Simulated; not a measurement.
# In: response to strain

Aim: deform In (zz strain of -2 %) and compute stress, forces and field gradients with LAPW, PAW and all-electron datasets made for the crystal.

Computed with an electronic-structure code (DFT LDA, scalar-relativistic, unless a step's input says otherwise).

## (1) The structure to begin with

Symmetry: I4/mmm, No. 139, tetragonal system. The conventional cell has a = 3.252 Å, b = 3.252 Å, c = 4.948 Å, α = 90.00°, β = 90.00°, γ = 90.00°. In (site symmetry 4/mmm) is surrounded by 12 In at 3.25 to 3.38 Å.

Structure file:

```
CELL_PARAMETERS angstrom
-1.62615 1.62615 2.47395
1.62615 -1.62615 2.47395
1.62615 1.62615 -2.47395
ATOMIC_POSITIONS crystal
In 0.00000 0.00000 0.00000
```

## (2) After the deformation

Space group I4/mmm before, I4/mmm after.

## (3) LAPW, all electrons

Contents of input.yaml:

```yaml
crystal:
  lattice:
    - [-1.62615, 1.62615, 2.424471]
    - [1.62615, -1.62615, 2.424471]
    - [1.62615, 1.62615, -2.424471]
  atoms:
    - { symbol: In, position: [0.0, 0.0, 0.0] }
kpoints:
  mp_grid: { grid: [14, 14, 14] }
  band_path:
    path:
      - [0.0, 0.0, 0.0]
      - [0.0, 0.0, 0.5]
      - [0.25, 0.25, 0.25]
      - [0.0, 0.5, 0.0]
      - [0.0, 0.0, 0.0]
      - [0.5, 0.5, -0.5]
      - [0.3624675484, 0.6375324516, -0.3624675484]
      - [-0.3624675484, 0.3624675484, 0.3624675484]
      - [0.0, 0.0, 0.0]
    npoints: 5
scf:
  occupations: { method: fermi_dirac, width: 0.05 }
hamiltonian:
  xc: lda
  pseudopotentials: { kind: all_electron, lapw: { basis_error: 0.0005 } }
output:
  forces: true
  stress: true
  eigenvalues: true
```

Started as:

```
dft run input.yaml --threads 1 --pin off --max-ram 3072MiB --backend cpu --events-out ev --progress --plain --runs-dir out
```

Log (excerpt; [...] marks lines left out):

```text
LAPW: plane waves up to 7.128 Å⁻¹, error target 5.0e-4 eV per atom; small_component_spin mean_spin; In in spheres of 1.626 Å, 21 of its electrons in bands, Dirac shells []
[...]
Pseudopotentials: kind: all_electron
Pseudopotential: In, LAPW, valence charge 21, Koelling and Harmon's equation, gaussian nucleus
Functional definition: SPW92
[...]
Crystal: 1 atoms, lattice volume = 25.645 Å³
Basis set: ecut = 193.57063875146878 eV, 169 PW (Γ), FFT grids on a1+a3, a2+a3, a3, exchange–correlation at level 2
Bands: 15, of which v1, the nominal top of the filled ones, is band 11 counted from 1 (10 counted from 0)
Symmetry: 16 space group operations
Space group: I4/mmm (ITA 139), of the structure as read, at distance tolerance 2.9e-5 Å
k-points: 244 of 2744
[...]
SCF iter   1: F=—  HF=-159905.487885 eV  |F-HF|=—  |Δ(HF+E_count)|=         —  Δρ=5.80e-3  dr2=5.91e-3  ethr=2.79e-5  ⟨swp⟩=3.7  Hψ=26655  notcnv=0
[...]
SCF iter   7: F=-159905.451947 eV  HF=-159905.451947 eV  |F-HF|=2.97e-9  |Δ(HF+E_count)|=   1.05e-9  Δρ=1.22e-5  dr2=5.52e-8  ethr=2.70e-9  ⟨swp⟩=2.0  Hψ=10397  notcnv=0
[...]
NSCF: frozen V_eff on 41 k-points
SCF converged after 7 iterations
Free energy (F): -159905.451947 eV
[...]
E sigma→0 (E₀):  -159905.450086 eV
Entropy (-TS):   -0.003722 eV (-3.722 meV/atom)
Fermi energy:    13.552692 eV
[...]
--- Forces (eV/Å), atoms counted from 1 ---
  atom   1  In    -0.00000000     0.00000000     0.00000000
[...]
--- Stress (GPa, compression-positive) ---
       -2.120366       0.000000       0.000000
        0.000000      -2.120366       0.000000
        0.000000       0.000000      -1.390541
  P = ⅓ Tr σ = -1.8771 GPa (-18.771 kbar)
--- Band table (eV; the first three rows and the last of 244) ---
  k-point 0: bands = ["-101.5393", "-60.1310", "-60.1254", "-60.1254", "-1.0793", "-0.9988", "-0.9988", "-0.8816", "-0.8031", "3.8084", "24.1200", "24.1200", "24.2503", "25.2238", "27.7126"]
[...]
```

Run time: 14 s. Hardware: 1 thread of Intel Xeon Platinum 8488C (Sapphire Rapids), shared host; peak memory 0.42 GiB.

Result: pressure -1.88 GPa; no gap.

## (4) Frozen-core PAW

Contents of input.yaml:

```yaml
crystal:
  lattice:
    - [-1.62615, 1.62615, 2.424471]
    - [1.62615, -1.62615, 2.424471]
    - [1.62615, 1.62615, -2.424471]
  atoms:
    - { symbol: In, position: [0.0, 0.0, 0.0] }
kpoints:
  mp_grid: { grid: [14, 14, 14] }
scf:
  occupations: { method: fermi_dirac, width: 0.05 }
hamiltonian:
  xc: lda
  pseudopotentials: { kind: paw }
output:
  forces: true
  stress: true
  eigenvalues: true
  efg: { contact_densities: true }
```

Started as:

```
dft run input.yaml --threads 1 --pin off --max-ram 3072MiB --backend cpu --events-out ev --progress --plain --runs-dir out
```

Log (excerpt; [...] marks lines left out):

```text
In: output.efg is read without spin–orbit coupling, which moves field gradients at and beside such atoms by some per cent and up to a factor of two; PAW files take it under magnetization.noncollinear and magnetization.spin_orbit
[...]
Pseudopotentials: kind: paw
Pseudopotential: In, paw, valence charge 13, recommended cutoff 420 eV (normal)
[... 1 set-up line as earlier in the session ...]
[...]
Crystal: 1 atoms, lattice volume = 25.645 Å³
Basis set: ecut = 420 eV, 533 PW (Γ)
Bands: 11, of which v1, the nominal top of the filled ones, is band 7 counted from 1 (6 counted from 0)
[... 2 set-up lines as earlier in the session ...]
k-points: 244 of 2744
[...]
SCF iter   1: F=—  HF=-5457.162985 eV  |F-HF|=—  |Δ(HF+E_count)|=         —  Δρ=7.25e-3  dr2=7.67e-3  ethr=1.77e-3  ⟨swp⟩=5.3  Hψ=16201  notcnv=0
[...]
SCF converged after 6 iterations
Free energy (F): -5457.158980 eV
[...]
E sigma→0 (E₀):  -5457.157118 eV
Entropy (-TS):   -0.003722 eV (-3.722 meV/atom)
Fermi energy:    10.198328 eV
[...]
--- Forces (eV/Å), atoms counted from 1 ---
  atom   1  In    -0.00000000     0.00000000    -0.00000000
[...]
--- Stress (GPa, compression-positive) ---
       -2.131412       0.000000       0.000000
        0.000000      -2.131412       0.000000
       -0.000000      -0.000000      -1.402914
  P = ⅓ Tr σ = -1.8886 GPa (-18.886 kbar)
--- PAW observables at the nuclei: V_zz in 10²¹ V/m², potentials from the cell's mean, atoms counted from 1 ---
  atom   1  In V_zz =    +1.336014   η = 0.0000   by run symmetry: allowed
            electrostatic potential = -7940.320692 V   contact ρ = 1128538.609755 e/Å³
--- Band table (eV; the first three rows and the last of 244) ---
  k-point 0: bands = ["-4.4405", "-4.3604", "-4.3604", "-4.2435", "-4.1648", "0.4550", "20.7663", "20.7663", "20.8963", "21.8758", "24.3566"]
[...]
```

Run time: 3.9 s. Hardware: 1 thread of Intel Xeon Platinum 8488C (Sapphire Rapids), shared host; peak memory 0.4 GiB.

Read from it: pressure -1.89 GPa; no gap; Vzz In 1.34 (η = 0.00) (10²¹ V/m²).

## (5) Datasets made for this crystal

Edit input.yaml of step 4 so:

```diff
@@ -13,3 +13,3 @@
   xc: lda
-  pseudopotentials: { kind: paw }
+  pseudopotentials: { kind: all_electron, datasets: crystal }
 output:
```

Started as:

```
dft run input.yaml --threads 1 --pin off --max-ram 3072MiB --backend cpu --events-out ev --progress --plain --runs-dir out
```

Log (excerpt; [...] marks lines left out):

```text
[...]
In: output.efg is read without spin–orbit coupling, which moves field gradients at and beside such atoms by some per cent and up to a factor of two; PAW files take it under magnetization.noncollinear and magnetization.spin_orbit
[...]
[... 1 set-up line as earlier in the session ...]
Pseudopotential: In, paw, valence charge 13, recommended cutoff 260 eV (normal), Koelling and Harmon's equation, gaussian nucleus
[... 1 set-up line as earlier in the session ...]
[...]
Crystal: 1 atoms, lattice volume = 25.645 Å³
Basis set: ecut = 260 eV, 267 PW (Γ)
Bands: 11, of which v1, the nominal top of the filled ones, is band 7 counted from 1 (6 counted from 0)
[... 2 set-up lines as earlier in the session ...]
k-points: 244 of 2744
[...]
In the spheres:  the bands' charges fall short by 2.7e-6 e at most (sound up to 1e-3)
Fermi energy:    13.552650 eV
[...]
  The terms above E_closure are by the made datasets' own strengths, without shells solved beside the bands.
--- Forces (eV/Å), atoms counted from 1 ---
  atom   1  In     0.00000000     0.00000000     0.00000000
[...]
--- Stress (GPa, compression-positive) ---
       -2.120845       0.000000       0.000000
        0.000000      -2.120845       0.000000
        0.000000       0.000000      -1.391103
  P = ⅓ Tr σ = -1.8776 GPa (-18.776 kbar)
--- PAW observables at the nuclei: V_zz in 10²¹ V/m², potentials from the cell's mean, atoms counted from 1 ---
  atom   1  In V_zz =    +1.333551   η = 0.0000   by run symmetry: allowed
            electrostatic potential = -7936.350632 V   contact ρ = 1128453.241271 e/Å³
--- Band table (eV; the first three rows and the last of 244) ---
  k-point 0: bands = ["-1.0796", "-0.9989", "-0.9989", "-0.8816", "-0.8034", "3.8084", "24.1199", "24.1199", "24.2504"]
[...]
```

Run time: 9.4 s. Hardware: 1 thread of Intel Xeon Platinum 8488C (Sapphire Rapids), shared host; peak memory 0.45 GiB.

Read from it: pressure -1.88 GPa; no gap; Vzz In 1.33 (η = 0.00) (10²¹ V/m²).

## (6) Stress and forces compared

Stress (GPa, compression positive):

```csv
method,xx,yy,zz,yz,xz,xy
LAPW,-2.12,-2.12,-1.39,0.00,0.00,0.00
PAW,-2.13,-2.13,-1.40,0.00,0.00,0.00
crystal datasets,-2.12,-2.12,-1.39,0.00,0.00,0.00
```

```
          method  pressure (GPa)  Vzz In (10²¹ V/m²)  SCF cycles, all passes
            LAPW           -1.88                   –                       7
             PAW           -1.89                1.34                       6
crystal datasets           -1.88                1.33                       7
```

## (7) Summary of results

| quantity | value |
| --- | --- |
| pressure | LAPW -1.88, PAW -1.89, crystal datasets -1.88 GPa |
| largest shear or deviatoric stress (LAPW) | 0.49 GPa |

The largest part of the stress beyond the pressure is 0.49 GPa in size, in the zz component. No run of the undeformed cell stands beside it, so the pressure holds what the given cell had before the change. PAW: stress within 0.01 GPa of LAPW. Crystal datasets: stress within 0.01 GPa of LAPW.
